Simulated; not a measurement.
# TaHBr2: a trial structure relaxed, part 4 of 4

The task: take a trial cell of TaHBr2 to zero force and stress.

DFT PBE, scalar-relativistic, plane waves, PAW. Earlier steps stand in the parts before.

### Step 6. Second relaxation, mesh chosen anew

input.yaml

```yaml
crystal:
  lattice:
    - [3.3045285944, 0.0, 0.0]
    - [-1.6522642972, 2.8618057103, 0.0]
    - [0.0, 0.0, 8.7009642012]
  atoms:
    - { symbol: Ta, position: [0.6666666667, 0.3333333333, 0.9204352723] }
    - { symbol: H, position: [0.0, 0.0, 0.5666363642] }
    - { symbol: Br, position: [0.0, 0.0, 0.1296371961] }
    - { symbol: Br, position: [0.6666666667, 0.3333333333, 0.6312911674] }
basis:
  ecutwfc: 420
kpoints:
  mp_grid: { grid: [18, 18, 6] }
hamiltonian:
  xc: pbe
scf:
  occupations: { method: gaussian, width: 0.1 }
output:
  forces: true
  stress: true
  eigenvalues: true
relax:
  adjacent_minimum: "off"
  f_tol: 0.01
  max_steps: 80
  cell: { stress_tol: 0.05 }
```

Run with:

```sh
> dft run input.yaml --threads 1 --pin off --max-ram 2560MiB --backend cpu --events-out ev --progress --plain --runs-dir out
```

The program printed (excerpt; [...] marks lines left out):

```text
Warning: RAYON_NUM_THREADS=1 ignored (pool sized by the plan → 1); use --threads N
[...]
Pseudopotentials: kind: paw
Pseudopotential: Ta, paw, valence charge 13, recommended cutoff 420 eV (normal), Ta.paw
Pseudopotential: H, paw, valence charge 1, recommended cutoff 420 eV (normal), H.paw
Pseudopotential: Br, paw, valence charge 7, recommended cutoff 420 eV (normal), Br.paw
Functional definition: PBE
[...]
Crystal: 4 atoms, lattice volume = 82.284 Å³
[...]
  cell:  # Å, volume = 82.1379 Å³
    - [3.301216139666849, 0.0, 0.0]
    - [-1.6506080698334245, 2.858937040334689, -1.6220027537984395e-32]
    - [0.0, -4.93149756613344e-32, 8.702924590511298]
  atoms:
    - { symbol: Ta, position: [0.6666666666666665, 0.33333333333333326, 0.9205639101604555] }
    - { symbol: H, position: [-2.775557561562892e-17, -1.1126556087541587e-32, 0.566154457282344] }
    - { symbol: Br, position: [-2.775557561562891e-17, 8.973029102856123e-33, 0.12985511752488957] }
    - { symbol: Br, position: [0.6666666666666665, 0.33333333333333326, 0.631426515032311] }
```

Wall time 2.1 min (1 thread of Arm Neoverse V1, shared host); peak memory 0.6 GiB.

Relaxation path:

| step | energy from step 1 (eV/cell) | largest force component (eV/Å) | pressure (GPa) | volume (Å³) |
| --- | --- | --- | --- | --- |
| 1 | 0.0000 | 0.0149 | -0.10 | 82.28 |
| 2 | 0.0004 | 0.0298 | 0.21 | 81.78 |
| 3 | -0.0002 | 0.0018 | 0.00 | 82.14 |
| 4 | -0.0001 | 0.0018 | 0.00 | 82.14 |

Step 1 is the start. Step 4 repeats the geometry before it on a plane-wave basis chosen anew for that cell, so its energy need not be comparable with the rows above. Step 2 was tried and not accepted.

|  | before | after | change |
| --- | --- | --- | --- |
| a (Å) | 3.305 | 3.301 | -0.1 % |
| b (Å) | 3.305 | 3.301 | -0.1 % |
| c (Å) | 8.701 | 8.703 | 0.0 % |
| volume (Å³/atom) | 20.57 | 20.53 | -0.2 % |
| shortest distance (Å) | 1.989 | 1.989 | 0.0 % |
| space group (0.01 Å) | P3m1 | P3m1 | same |

Forces and stress were held to the start's 6 operations: a distortion of lower symmetry was not tested.

### Step 7. Changing settings: mp_grid.grid [6, 6, 2]

input.yaml

```yaml
crystal:
  lattice:
    - [3.3012161397, 0.0, 0.0]
    - [-1.6506080698, 2.8589370403, 0.0]
    - [0.0, 0.0, 8.7029245905]
  atoms:
    - { symbol: Ta, position: [0.6666666667, 0.3333333333, 0.9205639102] }
    - { symbol: H, position: [0.0, 0.0, 0.5661544573] }
    - { symbol: Br, position: [0.0, 0.0, 0.1298551175] }
    - { symbol: Br, position: [0.6666666667, 0.3333333333, 0.631426515] }
basis:
  ecutwfc: 420
kpoints:
  mp_grid: { grid: [6, 6, 2] }
hamiltonian:
  xc: pbe
scf:
  occupations: { method: gaussian, width: 0.1 }
output:
  forces: true
  eigenvalues: true
  stress: true
```

Run with:

```sh
> dft run input.yaml --threads 1 --pin off --max-ram 2560MiB --backend cpu --events-out ev --progress --plain --runs-dir out
```

The program printed (excerpt; [...] marks lines left out):

```text
Warning: RAYON_NUM_THREADS=1 ignored (pool sized by the plan → 1); use --threads N
[...]
[... 5 set-up lines as earlier in the session ...]
[...]
Crystal: 4 atoms, lattice volume = 82.138 Å³
[...]
  atom   4  Br    -0.00000000    -0.00000000    -0.03066195
[...]
--- Stress (GPa, compression-positive) ---
       -0.014978       0.000000      -0.000000
        0.000000      -0.014978       0.000000
       -0.000000       0.000000      -0.016100
  P = ⅓ Tr σ = -0.0154 GPa (-0.154 kbar)
--- Band table (eV; the first three rows and the last of 14) ---
  k-point 0: bands = ["-59.9817", "-26.7842", "-26.1899", "-26.1899", "-9.7037", "-9.4163", "0.7961", "2.1087", "5.0072", "5.0072", "6.0409", "6.0409", "6.1245", "8.5311", "9.1817", "9.1817", "10.3944", "10.6062"]
[...]
```

Wall time 2.2 s (1 thread of Arm Neoverse V1, shared host); peak memory 0.31 GiB.

| run | ending | energy change | pressure (GPa) | gap (eV) | force (eV/Å) | cycles | time |
| --- | --- | --- | --- | --- | --- | --- | --- |
| step 6 | converged | 0 | 0.0 | 0.07 | 0.00 | - | 2.1 min |
| variant | converged | -4.6 meV/atom | 0.0 | 0.65 | 0.03 | 9 | 2.2 s |

Changing the k-point mesh moves the energy by -4.6 meV/atom, and the gap on the mesh goes from 0.07 to 0.65 eV and the largest force goes from 0.00 to 0.03 eV/Å. Sampling errors of the energy have no fixed sign. A gap read on a mesh depends on which points the mesh holds, and a coarse mesh shifts the density too. These settings are too coarse to quote as the system's properties.

### Step 8. What came out

The summary covers parts 1 to 4. Changes of volume or cell count from the first structure of part 1.

```
                                                              quantity                                                                       value
                                symmetry at the end (tolerance 0.02 Å)                                                  space group P3m1 (No. 156)
                                                     conventional cell  a = 3.301 Å, b = 3.301 Å, c = 8.703 Å, α = 90.00°, β = 90.00°, γ = 120.00°
                                                                volume                                                               20.53 Å³/atom
energy over the elements (uncorrected; H, N, O, F and Cl as molecules)                                                               +0.21 eV/atom
                                                       gap on the mesh                                                                     0.07 eV
```

**Reading.** The space group P3m1 (No. 156) is kept, and the volume per atom shrinks by 21.1 % from the first guess. With a positive formation energy it can't be a ground state. No finished test with a distortion of lower symmetry is shown, so the end may be a saddle point. Spin-orbit coupling is left out, which matters for the bands of Ta. Layers here are held mostly by dispersion, which this level lacks, so their spacing and the stiffness across them are unreliable there. Other magnetic orders were not searched.
